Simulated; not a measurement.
# Li5NCl2: normal modes

This session takes Li5NCl2 and sets out to relax the cell and compute the harmonic modes.

Method: DFT PBE, scalar-relativistic, plane waves, PAW.

### 1 The starting structure

It takes space group R-3m (No. 166, trigonal). The conventional cell has a = 3.615 Å, b = 3.615 Å, c = 28.452 Å, α = 90.00°, β = 90.00°, γ = 120.00°. Li (site symmetry -3m) is surrounded by 6 Cl at 2.55 Å. Around Li (site symmetry 3m) lie 1 N at 1.91 Å and 3 Cl at 2.49 Å. Li (site symmetry 3m) has 3 N at 2.10 Å and 3 Li at 2.13 Å as nearest neighbours. N (site symmetry -3m) is surrounded by 8 Li at 1.91 to 2.10 Å. Around Cl (site symmetry 3m) lie 6 Li at 2.49 to 2.55 Å.

As a file:

```
Li N Cl
1.0
     1.80768    1.04366    9.48404
    -1.80768    1.04366    9.48404
     0.00000   -2.08733    9.48404
Li N Cl
5 1 2
Direct
  0.50000 0.50000 0.50000
  0.93293 0.93293 0.93293
  0.06707 0.06707 0.06707
  0.67438 0.67438 0.67438
  0.32562 0.32562 0.32562
  0.00000 0.00000 0.00000
  0.21823 0.21823 0.21823
  0.78177 0.78177 0.78177
```

The structure comes from the Materials Project (structure only).

### 2 Quick check of gap, pressure and forces

Input file input.yaml:

```yaml
crystal:
  lattice:
    - [1.8076786453, 1.0436637525, 9.4840366704]
    - [-1.8076786453, 1.0436637525, 9.4840366704]
    - [0.0, -2.087327505, 9.4840366704]
  atoms:
    - { symbol: Li, position: [0.5, 0.5, 0.5] }
    - { symbol: Li, position: [0.93292666, 0.93292666, 0.93292666] }
    - { symbol: Li, position: [0.06707334, 0.06707334, 0.06707334] }
    - { symbol: Li, position: [0.67438427, 0.67438427, 0.67438427] }
    - { symbol: Li, position: [0.32561573, 0.32561573, 0.32561573] }
    - { symbol: "N", position: [0.0, 0.0, 0.0] }
    - { symbol: Cl, position: [0.21822532, 0.21822532, 0.21822532] }
    - { symbol: Cl, position: [0.78177468, 0.78177468, 0.78177468] }
basis:
  ecutwfc: 420
kpoints:
  mp_grid: { grid: [6, 6, 6] }
hamiltonian:
  xc: pbe
scf:
  occupations: { method: gaussian, width: 0.1 }
output:
  forces: true
  stress: true
  eigenvalues: true
```

On the command line:

```
$ dft run input.yaml --threads 2 --pin off --max-ram 5120MiB --backend cpu --events-out ev --progress --plain --runs-dir out
```

What it wrote, cut to the lines that bear on the results:

```text
Warning: RAYON_NUM_THREADS=2 ignored (pool sized by the plan → 2); use --threads N
[...]
Pseudopotentials: kind: paw
Pseudopotential: Li, paw, valence charge 3, recommended cutoff 420 eV (normal), Li.paw
Pseudopotential: N, paw, valence charge 5, recommended cutoff 420 eV (normal), N.paw
Pseudopotential: Cl, paw, valence charge 7, recommended cutoff 420 eV (normal), Cl.paw
Functional definition: PBE
[...]
Crystal: 8 atoms, lattice volume = 107.356 Å³
Basis set: ecut = 420 eV, 2053 PW (Γ), FFT grids on a1−a3, a2−a3, a3, exchange–correlation on 50×50×144 points (8 copies of the dense FFT grid, shifted against one another)
Bands: 25, of which v1, the nominal top of the filled ones, is band 17 counted from 1 (16 counted from 0)
[...]
E sigma→0 (E₀):  -3575.331588 eV
Fermi energy:    5.697047 eV
[...]
--- Forces (eV/Å), atoms counted from 1 ---
  atom   1  Li    -0.00000000     0.00000000     0.00000000
  atom   2  Li     0.00000000     0.00000000     0.04250902
  atom   3  Li     0.00000000    -0.00000000    -0.04250902
  atom   4  Li    -0.00000000     0.00000000     0.01098186
  atom   5  Li     0.00000000    -0.00000000    -0.01098186
  atom   6  N     -0.00000000    -0.00000000     0.00000000
  atom   7  Cl    -0.00000000     0.00000000    -0.00257892
  atom   8  Cl     0.00000000    -0.00000000     0.00257892
[...]
--- Stress (GPa, compression-positive) ---
        1.201995       0.000000       0.000000
        0.000000       1.201995       0.000000
        0.000000       0.000000       1.066125
  P = ⅓ Tr σ = 1.1567 GPa (11.567 kbar)
--- Band table (eV; the first three rows and the last of 32) ---
[... band rows left out ...]
[...]
```

It took 2.3 s on 2 threads of Arm Neoverse V2, shared host; peak memory 0.38 GiB.

Read-out: pressure 1.2 GPa, largest force 0.04 eV/Å, gap on this mesh 2.09 eV. By this gap the next run takes a mesh of 12×12×12 and a smearing of 0.02 eV.

### 3 The relaxation

Edit input.yaml of step 2 so:

```diff
@@ -17,3 +17,3 @@
 kpoints:
-  mp_grid: { grid: [6, 6, 6] }
+  mp_grid: { grid: [12, 12, 12] }
 hamiltonian:
@@ -21,3 +21,3 @@
 scf:
-  occupations: { method: gaussian, width: 0.1 }
+  occupations: { method: gaussian, width: 0.02 }
 output:
@@ -26 +26,6 @@
   eigenvalues: true
+relax:
+  adjacent_minimum: "off"
+  f_tol: 0.005
+  max_steps: 80
+  cell: { stress_tol: 0.05 }
```

On the command line:

```
$ dft run input.yaml --threads 2 --pin off --max-ram 5120MiB --backend cpu --events-out ev --progress --plain --runs-dir out
```

What it wrote:

```text
Warning: RAYON_NUM_THREADS=2 ignored (pool sized by the plan → 2); use --threads N
basis.fft_grid_basis auto: the FFT boxes are laid along the combinations [[1, 0, -1], [0, 1, -1], [0, 0, 1]] of the cell's own vectors, 3.615, 3.615 and 9.711 Å long. The dense box has 25×25×72 points. Along the cell's own vectors, as sized, it would have 72×72×72, 8.29 times as many. Of the 12 symmetry operations that the crystal satisfies within crystal.symmetry.tolerance (time reversal apart; of a slab, those that keep its plane) the dense box along the cell's own vectors carries 12, and the one as laid loses 8 of those. basis.fft_grid_basis: typed keeps the cell's own vectors: state it where this run's energies or levels are differenced outside the engine with another run's, or held beside a run that keeps those vectors.
Engine: dft, aarch64-unknown-linux-gnu
Pseudopotentials: kind: paw
Pseudopotential: Li, paw, valence charge 3, recommended cutoff 420 eV (normal), Li.paw
Pseudopotential: N, paw, valence charge 5, recommended cutoff 420 eV (normal), N.paw
Pseudopotential: Cl, paw, valence charge 7, recommended cutoff 420 eV (normal), Cl.paw
Functional definition: PBE
  parameter kappa = 0.804
  parameter beta = 0.06672455060314922
  exchange = pbe_x(kappa = kappa, mu = beta*pi^2/3)
  correlation = pbe_c(beta = beta)
Crystal: 8 atoms, lattice volume = 107.356 Å³
Basis set: ecut = 420 eV, 2053 PW (Γ), FFT grids on a1−a3, a2−a3, a3, exchange–correlation on 50×50×144 points (8 copies of the dense FFT grid, shifted against one another)
Bands: 25, of which v1, the nominal top of the filled ones, is band 17 counted from 1 (16 counted from 0)
Symmetry: 12 space group operations
Space group: R-3m (ITA 166), of the structure as read, at distance tolerance 4.8e-5 Å
k-points: 189 of 1728
Non-local potential: Li, projectors of the file, l = 0: 3, l = 1: 2, l = 2: 1
Non-local potential: N, projectors of the file, l = 0: 2, l = 1: 2, l = 2: 1
Non-local potential: Cl, projectors of the file, l = 0: 2, l = 1: 2, l = 2: 2
PAW form: soft (Blöchl's): semilocal exchange-correlation on the pseudo side does not see the compensation charge
PAW one-centre angular grid: Li, 110 points (default); XC on 64 Gauss nodes
PAW one-centre angular grid: N, 110 points (default); XC on 64 Gauss nodes
PAW one-centre angular grid: Cl, 110 points (default); XC on 64 Gauss nodes
Initial density: superposition of atomic densities (neutral atoms: chi_scale 0, normalization atom), corrected by the library's trained network
Initial wavefunctions: pseudopotential atomic-orbital guess
Functional: x = pbe(κ = 0.804, μ = 0.2195149727645171), c = pbe(β = 0.06672455060314922)
SCF iter   1: F=—  HF=-3575.337694 eV  |F-HF|=—  |Δ(HF+E_count)|=         —  Δρ=1.60e-3  dr2=1.83e-2  ethr=1.77e-3  ⟨swp⟩=6.2  Hψ=23425  notcnv=0  defer=2
preconditioner: auto → Resta (q_TF=auto, 2.253 Å⁻¹)  ε∞=3.2  [insulator: Δε(μ)=2.232 eV  Ē_g=11.972 eV  σ=0.020 eV  W_gap=1.00  n_scr=24 (ndim 8)  ℏωp=17.6 eV  f_vac=0.000  D(μ)=0.00/eV (n_scr^D=0)  ε∞_Penn≈3.2]
SCF iter   2: F=—  HF=-3575.333701 eV  |F-HF|=—  |Δ(HF+E_count)|=   3.99e-3  Δρ=7.86e-4  dr2=5.83e-3  ethr=5.39e-5  ⟨swp⟩=2.0  Hψ=6939  notcnv=0  defer=564
SCF iter   3: F=—  HF=-3575.332060 eV  |F-HF|=—  |Δ(HF+E_count)|=   1.64e-3  Δρ=3.21e-4  dr2=5.53e-4  ethr=1.72e-5  ⟨swp⟩=2.2  Hψ=6208  notcnv=0  defer=571
SCF iter   4: F=—  HF=-3575.331885 eV  |F-HF|=—  |Δ(HF+E_count)|=   1.75e-4  Δρ=1.23e-4  dr2=2.22e-5  ethr=1.63e-6  ⟨swp⟩=2.2  Hψ=5679  notcnv=0  defer=571
SCF iter   5: F=—  HF=-3575.331904 eV  |F-HF|=—  |Δ(HF+E_count)|=   1.88e-5  Δρ=4.41e-5  dr2=2.92e-6  ethr=6.54e-8  ⟨swp⟩=2.4  Hψ=6035  notcnv=0  defer=571
SCF iter   6: F=—  HF=-3575.331904 eV  |F-HF|=—  |Δ(HF+E_count)|=   3.99e-7  Δρ=1.29e-5  dr2=2.03e-7  ethr=8.60e-9  ⟨swp⟩=2.0  Hψ=6045  notcnv=0  defer=571
SCF iter   7: F=-3575.331904 eV  HF=-3575.331904 eV  |F-HF|=4.29e-9  |Δ(HF+E_count)|=   4.52e-8  Δρ=2.68e-6  dr2=1.17e-8  ethr=2.94e-10  ⟨swp⟩=8.4  Hψ=19661  notcnv=0
SCF 1 converged in 7 iterations: F = -3575.331904 eV  dr2 = 1.17e-8
relax step   1: F+E_penalty+E_count = -3575.33190399 eV  Δ(F+E_penalty+E_count) = +0.000e0 eV  max|allowed force component| = 4.238e-2 eV/Å  Δτ_max = 0.0000 Å  P = +1.156 GPa  Ω = 107.356 Å³  (7 SCF iters, dr2 threshold 1.00e-7 eV, accepted)
Crystal: 8 atoms, lattice volume = 109.210 Å³
Basis set: ecut = 420 eV, 2127 PW (Γ), FFT grids on a1−a3, a2−a3, a3, exchange–correlation on 50×50×144 points (8 copies of the dense FFT grid, shifted against one another)
Initial density: handed on by an earlier stage of this run
Initial wavefunctions: those handed on with the density
iter 1 solved again at ethr=5.25e-5 eV; its pass at ethr=3.10e-3 eV (dr2=1.79e-2 eV) is discarded
SCF iter   1: F=—  HF=-3575.344926 eV  |F-HF|=—  |Δ(HF+E_count)|=         —  Δρ=2.01e-3  dr2=1.80e-2  ethr=5.25e-5  ⟨swp⟩=2.2  Hψ=24330  notcnv=0
preconditioner: auto → Resta (q_TF=auto, 2.246 Å⁻¹)  ε∞=3.2  [insulator: Δε(μ)=1.926 eV  Ē_g=11.811 eV  σ=0.020 eV  W_gap=1.00  n_scr=24 (ndim 8)  ℏωp=17.4 eV  f_vac=0.000  D(μ)=0.00/eV (n_scr^D=0)  ε∞_Penn≈3.2]
SCF iter   2: F=—  HF=-3575.341904 eV  |F-HF|=—  |Δ(HF+E_count)|=   3.02e-3  Δρ=9.21e-4  dr2=5.66e-3  ethr=5.25e-5  ⟨swp⟩=2.0  Hψ=6148  notcnv=0
SCF iter   3: F=—  HF=-3575.340249 eV  |F-HF|=—  |Δ(HF+E_count)|=   1.66e-3  Δρ=2.47e-4  dr2=3.94e-4  ethr=1.66e-5  ⟨swp⟩=2.2  Hψ=6795  notcnv=0  defer=3
SCF iter   4: F=—  HF=-3575.340163 eV  |F-HF|=—  |Δ(HF+E_count)|=   8.56e-5  Δρ=8.10e-5  dr2=1.09e-5  ethr=1.16e-6  ⟨swp⟩=2.0  Hψ=6576  notcnv=0  defer=7
iter 5 did not close the SCF: its close was put off for the readings that it lacked (scf_convergence_deferred on its scf_iter line)
SCF iter   5: F=-3575.340165 eV  HF=-3575.340165 eV  |F-HF|=1.18e-8  |Δ(HF+E_count)|=   2.25e-6  Δρ=1.96e-5  dr2=4.43e-7  ethr=3.21e-8  ⟨swp⟩=2.0  Hψ=6036  notcnv=0  defer=7
SCF iter   6: F=-3575.340165 eV  HF=-3575.340165 eV  |F-HF|=2.02e-8  |Δ(HF+E_count)|=   1.24e-7  Δρ=7.17e-6  dr2=7.89e-8  ethr=1.30e-9  ⟨swp⟩=5.3  Hψ=19476  notcnv=0
SCF 2 converged in 6 iterations: F = -3575.340165 eV  dr2 = 7.89e-8
relax step   2: F+E_penalty+E_count = -3575.34016529 eV  Δ(F+E_penalty+E_count) = -8.261e-3 eV  max|allowed force component| = 3.429e-2 eV/Å  Δτ_max = 0.0165 Å  P = +0.499 GPa  Ω = 109.210 Å³  energy of the carried Pulay correction = -9.812e-4 eV  (6 SCF iters, dr2 threshold 8.00e-7 eV, accepted)
Crystal: 8 atoms, lattice volume = 110.581 Å³
Basis set: ecut = 420 eV, 2139 PW (Γ), FFT grids on a1−a3, a2−a3, a3, exchange–correlation on 50×50×144 points (8 copies of the dense FFT grid, shifted against one another)
iter 1 solved again at ethr=3.09e-5 eV; its pass at ethr=3.10e-3 eV (dr2=1.05e-2 eV) is discarded
SCF iter   1: F=—  HF=-3575.344423 eV  |F-HF|=—  |Δ(HF+E_count)|=         —  Δρ=1.85e-3  dr2=1.03e-2  ethr=3.09e-5  ⟨swp⟩=2.8  Hψ=21662  notcnv=0
preconditioner: auto → Resta (q_TF=auto, 2.241 Å⁻¹)  ε∞=3.1  [insulator: Δε(μ)=1.934 eV  Ē_g=11.809 eV  σ=0.020 eV  W_gap=1.00  n_scr=24 (ndim 8)  ℏωp=17.3 eV  f_vac=0.000  D(μ)=0.00/eV (n_scr^D=0)  ε∞_Penn≈3.1]
SCF iter   2: F=—  HF=-3575.342723 eV  |F-HF|=—  |Δ(HF+E_count)|=   1.70e-3  Δρ=6.64e-4  dr2=2.87e-3  ethr=3.02e-5  ⟨swp⟩=2.0  Hψ=6163  notcnv=0
SCF iter   3: F=—  HF=-3575.341873 eV  |F-HF|=—  |Δ(HF+E_count)|=   8.50e-4  Δρ=1.95e-4  dr2=3.02e-4  ethr=8.44e-6  ⟨swp⟩=2.1  Hψ=6312  notcnv=0  defer=1
SCF iter   4: F=—  HF=-3575.341801 eV  |F-HF|=—  |Δ(HF+E_count)|=   7.20e-5  Δρ=7.91e-5  dr2=9.24e-6  ethr=8.88e-7  ⟨swp⟩=2.0  Hψ=5468  notcnv=0  defer=3
iter 5 did not close the SCF: its close was put off for the readings that it lacked (scf_convergence_deferred on its scf_iter line)
SCF iter   5: F=-3575.341803 eV  HF=-3575.341803 eV  |F-HF|=1.45e-7  |Δ(HF+E_count)|=   1.92e-6  Δρ=1.99e-5  dr2=7.92e-7  ethr=2.72e-8  ⟨swp⟩=2.0  Hψ=6607  notcnv=0  defer=3
SCF iter   6: F=-3575.341803 eV  HF=-3575.341803 eV  |F-HF|=1.17e-8  |Δ(HF+E_count)|=   1.13e-7  Δρ=4.29e-6  dr2=2.61e-8  ethr=2.33e-9  ⟨swp⟩=2.9  Hψ=16907  notcnv=0
SCF 3 converged in 6 iterations: F = -3575.341803 eV  dr2 = 2.61e-8
relax step   3: F+E_penalty+E_count = -3575.34180306 eV  Δ(F+E_penalty+E_count) = -1.638e-3 eV  max|allowed force component| = 1.773e-2 eV/Å  Δτ_max = 0.0126 Å  P = -0.023 GPa  Ω = 110.581 Å³  energy of the carried Pulay correction = -1.696e-3 eV  (6 SCF iters, dr2 threshold 8.00e-7 eV, accepted)
Crystal: 8 atoms, lattice volume = 110.547 Å³
iter 1 solved again at ethr=2.63e-7 eV; its pass at ethr=3.10e-3 eV (dr2=8.93e-5 eV) is discarded
SCF iter   1: F=—  HF=-3575.341908 eV  |F-HF|=—  |Δ(HF+E_count)|=         —  Δρ=2.61e-4  dr2=9.10e-5  ethr=2.63e-7  ⟨swp⟩=2.9  Hψ=21122  notcnv=0
preconditioner: auto → Resta (q_TF=auto, 2.242 Å⁻¹)  ε∞=3.1  [insulator: Δε(μ)=2.079 eV  Ē_g=11.826 eV  σ=0.020 eV  W_gap=1.00  n_scr=24 (ndim 8)  ℏωp=17.3 eV  f_vac=0.000  D(μ)=0.00/eV (n_scr^D=0)  ε∞_Penn≈3.1]
SCF iter   2: F=—  HF=-3575.341933 eV  |F-HF|=—  |Δ(HF+E_count)|=   2.44e-5  Δρ=9.50e-5  dr2=1.20e-5  ethr=2.63e-7  ⟨swp⟩=2.0  Hψ=5271  notcnv=0
SCF iter   3: F=—  HF=-3575.341931 eV  |F-HF|=—  |Δ(HF+E_count)|=   1.82e-6  Δρ=2.62e-5  dr2=1.99e-6  ethr=3.54e-8  ⟨swp⟩=1.5  Hψ=5163  notcnv=0
SCF iter   4: F=—  HF=-3575.341930 eV  |F-HF|=—  |Δ(HF+E_count)|=   5.50e-7  Δρ=6.39e-6  dr2=9.23e-8  ethr=5.84e-9  ⟨swp⟩=1.8  Hψ=5050  notcnv=0
iter 5 did not close the SCF: its close was put off for the readings that it lacked (scf_convergence_deferred on its scf_iter line)
SCF iter   5: F=-3575.341930 eV  HF=-3575.341930 eV  |F-HF|=4.71e-9  |Δ(HF+E_count)|=   2.05e-8  Δρ=2.38e-6  dr2=1.05e-8  ethr=2.71e-10  ⟨swp⟩=2.0  Hψ=6615  notcnv=0
SCF iter   6: F=-3575.341930 eV  HF=-3575.341930 eV  |F-HF|=1.85e-10  |Δ(HF+E_count)|=  2.82e-10  Δρ=4.15e-7  dr2=2.58e-10  ethr=3.07e-11  ⟨swp⟩=2.1  Hψ=13843  notcnv=0
SCF 4 converged in 6 iterations: F = -3575.341930 eV  dr2 = 2.58e-10
relax step   4: F+E_penalty+E_count = -3575.34193043 eV  Δ(F+E_penalty+E_count) = -1.274e-4 eV  max|allowed force component| = 3.660e-3 eV/Å  Δτ_max = 0.0049 Å  P = -0.003 GPa  Ω = 110.547 Å³  energy of the carried Pulay correction = -1.679e-3 eV  (6 SCF iters, dr2 threshold 1.97e-8 eV, accepted)
Initial wavefunctions: pseudopotential atomic-orbital guess (no wavefunctions were taken with the density)
iter 1 solved again at ethr=2.13e-7 eV; its pass at ethr=3.10e-3 eV (dr2=7.23e-5 eV) is discarded
SCF iter   1: F=—  HF=-3575.343670 eV  |F-HF|=—  |Δ(HF+E_count)|=         —  Δρ=1.11e-4  dr2=1.43e-6  ethr=2.13e-7  ⟨swp⟩=2.9  Hψ=34101  notcnv=0
preconditioner: auto → Resta (q_TF=auto, 2.242 Å⁻¹)  ε∞=3.1  [insulator: Δε(μ)=2.071 eV  Ē_g=11.825 eV  σ=0.020 eV  W_gap=1.00  n_scr=24 (ndim 8)  ℏωp=17.3 eV  f_vac=0.000  D(μ)=0.00/eV (n_scr^D=0)  ε∞_Penn≈3.1]
SCF iter   2: F=—  HF=-3575.343833 eV  |F-HF|=—  |Δ(HF+E_count)|=   1.63e-4  Δρ=5.44e-5  dr2=2.14e-7  ethr=4.19e-9  ⟨swp⟩=2.0  Hψ=7751  notcnv=0
SCF iter   3: F=—  HF=-3575.343873 eV  |F-HF|=—  |Δ(HF+E_count)|=   4.02e-5  Δρ=1.18e-5  dr2=1.16e-8  ethr=6.31e-10  ⟨swp⟩=2.0  Hψ=6615  notcnv=0
SCF iter   4: F=—  HF=-3575.343875 eV  |F-HF|=—  |Δ(HF+E_count)|=   1.73e-6  Δρ=5.05e-7  dr2=1.51e-10  ethr=3.41e-11  ⟨swp⟩=2.0  Hψ=6615  notcnv=0
iter 5 did not close the SCF: its close was put off for the readings that it lacked (scf_convergence_deferred on its scf_iter line)
SCF iter   5: F=-3575.343875 eV  HF=-3575.343875 eV  |F-HF|=7.46e-11  |Δ(HF+E_count)|=  6.99e-10  Δρ=1.42e-7  dr2=2.66e-11  ethr=1.00e-12  ⟨swp⟩=2.1  Hψ=5291  notcnv=0
SCF iter   6: F=-3575.343875 eV  HF=-3575.343875 eV  |F-HF|=1.36e-12  |Δ(HF+E_count)|=  8.41e-11  Δρ=2.76e-8  dr2=1.31e-12  ethr=1.00e-12  ⟨swp⟩=2.0  Hψ=13238  notcnv=0
SCF 5 converged in 6 iterations: F = -3575.343875 eV  dr2 = 1.31e-12
relax step   5: F+E_penalty+E_count = -3575.34387492 eV  Δ(F+E_penalty+E_count) = -1.944e-3 eV  max|allowed force component| = 3.651e-3 eV/Å  Δτ_max = 0.0000 Å  P = +0.024 GPa  Ω = 110.547 Å³  stress off target by 2.72e-2 GPa  SCF on the basis re-selected at this cell (its energy is not comparable with the rows above)  (6 SCF iters)
basis re-selected at this cell: Δ(F+E_penalty+E_count) = -1.944e-3 eV, ΔP = +0.027 GPa vs the last step (what re-selecting the basis moved, of the pressure what is left beyond the Pulay correction that the steps carried, after the strain that the cell walked since its last selection, with what the two solves' SCF thresholds leave and, on support functions, any second-order correction that the steps lacked; it is no measure of the basis error at this ecutwfc). This SCF's stress stands 2.72e-2 GPa from its target on what of the cell is left free (relax.cell.stress_tol is 5.00e-2 GPa) and its largest allowed force component is 3.65e-3 eV/Å (relax.f_tol is 5.00e-3 eV/Å): within both
SCF converged after 6 iterations
Free energy (F): -3575.343875 eV
Harris-Foulkes:  -3575.343875 eV  (|F-HF|=1.36e-12)
Internal energy: -3575.343875 eV  (E = F + TS)
E sigma→0 (E₀):  -3575.343875 eV
Fermi energy:    5.409452 eV
--- Per-component energies (eV) ---
  E_band       = -463.171113
  E_kinetic    = 565.052728
  E_local      = -1311.037639  (includes V_loc(G=0)·N_el)
  E_nonlocal   = -63.368677
  E_hartree    = 407.828276
  E_xc         = -331.035200
  E_vxc        = -393.560655  (∫ρ·V_xc dr)
  E_paw        = -1550.734027  (= ΣΔE_a)
  E_vpaw       = -75.913714  (= ΣTr[D̂ρ^β])
  E_aug_tail   = 0.000281  (compensation charges beyond the density's cutoff)
  E_ewald      = -1292.049617
  E_smearing   = -0.000000  (= −TS)
  E_closure    = 0.000000  (closes the sum)
  Σ components = -3575.343875   (vs F -3575.343875, Δ=0.00e0)
--- Forces (eV/Å), atoms counted from 1 ---
  atom   1  Li     0.00000000    -0.00000000     0.00000000
  atom   2  Li    -0.00000000    -0.00000000     0.00029517
  atom   3  Li     0.00000000     0.00000000    -0.00029517
  atom   4  Li    -0.00000000    -0.00000000     0.00365126
  atom   5  Li     0.00000000     0.00000000    -0.00365126
  atom   6  N     -0.00000000     0.00000000     0.00000000
  atom   7  Cl    -0.00000000    -0.00000000    -0.00087534
  atom   8  Cl     0.00000000     0.00000000     0.00087534
  max |Σ_I F_I| component: 3.25e-19 eV/Å
--- Stress (GPa, compression-positive) ---
        0.027182       0.000000      -0.000000
        0.000000       0.027182       0.000000
       -0.000000       0.000000       0.017304
  P = ⅓ Tr σ = 0.0239 GPa (0.239 kbar)
--- Band table (eV; the first three rows and the last of 189) ---
  k-point 0: bands = ["-43.0298", "-41.1778", "-41.1770", "-40.0967", "-39.8148", "-12.7150", "-12.4388", "-7.0618", "-1.6921", "-0.5201", "0.2976", "0.2976", "0.4227", "0.4227", "2.6804", "4.3734", "4.3734", "6.4447", "7.4216", "8.8571", "9.5982", "10.5304", "10.5304", "11.7627", "11.7627"]
  k-point 1: bands = ["-43.0297", "-41.1776", "-41.1769", "-40.0924", "-39.8190", "-12.6882", "-12.4174", "-7.0545", "-1.6659", "-0.5212", "0.0997", "0.2344", "0.2514", "0.4034", "2.7206", "4.1915", "4.2954", "6.6711", "7.6564", "9.0137", "9.4868", "10.4138", "10.6626", "11.6237", "11.7263"]
  k-point 2: bands = ["-43.0294", "-41.1772", "-41.1765", "-40.0798", "-39.8312", "-12.6128", "-12.3585", "-7.0343", "-1.5968", "-0.6407", "-0.2706", "-0.1666", "0.0861", "0.3332", "2.8347", "3.7896", "4.0966", "7.1849", "8.0609", "9.1011", "9.5711", "10.2333", "10.9563", "11.1225", "11.3532"]
  k-point 188: bands = ["-43.0298", "-41.1778", "-41.1770", "-40.0967", "-39.8148", "-12.7150", "-12.4389", "-7.0607", "-1.7661", "-0.3697", "0.2970", "0.2970", "0.4233", "0.4233", "2.5065", "4.3738", "4.3738", "7.1100", "7.1319", "8.1347", "10.0931", "10.4440", "10.4440", "11.9977", "11.9977"]
--- Relaxed structure (4 steps of the walk, 4 accepted, 1 SCFs on fresh bases) ---
  F+E_penalty+E_count = -3575.34387492 eV   max|allowed force component| = 3.651e-3 eV/Å   (the final SCF, on the basis selected at the relaxed cell)
  cell:  # Å, volume = 110.5470 Å³
    - [1.823480013132122, 1.0527866764437332, 9.597419040824663]
    - [-1.823480013132122, 1.0527866764437332, 9.597419040824663]
    - [7.263992719982201e-18, -2.1055733528874665, 9.597419040824663]
  atoms:
    - { symbol: Li, position: [0.5, 0.5, 0.5] }
    - { symbol: Li, position: [0.9335175548276906, 0.9335175548276906, 0.9335175548276906] }
    - { symbol: Li, position: [0.06648244517230954, 0.06648244517230954, 0.06648244517230954] }
    - { symbol: Li, position: [0.6741540140988902, 0.6741540140988902, 0.6741540140988902] }
    - { symbol: Li, position: [0.3258459859011099, 0.3258459859011099, 0.3258459859011099] }
    - { symbol: N, position: [3.810621328466102e-21, 3.810621328466316e-21, 3.810621328466388e-21] }
    - { symbol: Cl, position: [0.21833864736494668, 0.21833864736494668, 0.21833864736494668] }
    - { symbol: Cl, position: [0.7816613526350535, 0.7816613526350535, 0.7816613526350535] }
```

Wall time 62 s (2 threads of Arm Neoverse V2, shared host); peak memory 0.68 GiB.

Step by step:

```csv
step,E - E(step 1) (eV/cell),largest force component (eV/Å),pressure (GPa),volume (Å³)
1,0.0000,0.0424,1.16,107.36
2,-0.0083,0.0343,0.50,109.21
3,-0.0099,0.0177,-0.02,110.58
4,-0.0100,0.0037,0.00,110.55
5,-0.0120,0.0037,0.02,110.55
```

Step 1 is the start. Step 5 repeats the geometry before it on a plane-wave basis chosen anew for that cell, so its energy need not be comparable with the rows above.

Lengths and angles in the start's conventional setting:

|  | before | after | change |
| --- | --- | --- | --- |
| a (Å) | 3.615 | 3.647 | +0.9 % |
| b (Å) | 3.615 | 3.647 | +0.9 % |
| c (Å) | 28.452 | 28.792 | +1.2 % |
| volume (Å³/atom) | 13.42 | 13.82 | +3.0 % |
| shortest distance (Å) | 1.908 | 1.914 | +0.3 % |
| space group (0.01 Å) | R-3m | R-3m | same |

The run keeps the 12 symmetry operations of the start, so it could not have lowered the symmetry.

[end of part 1 of 2]
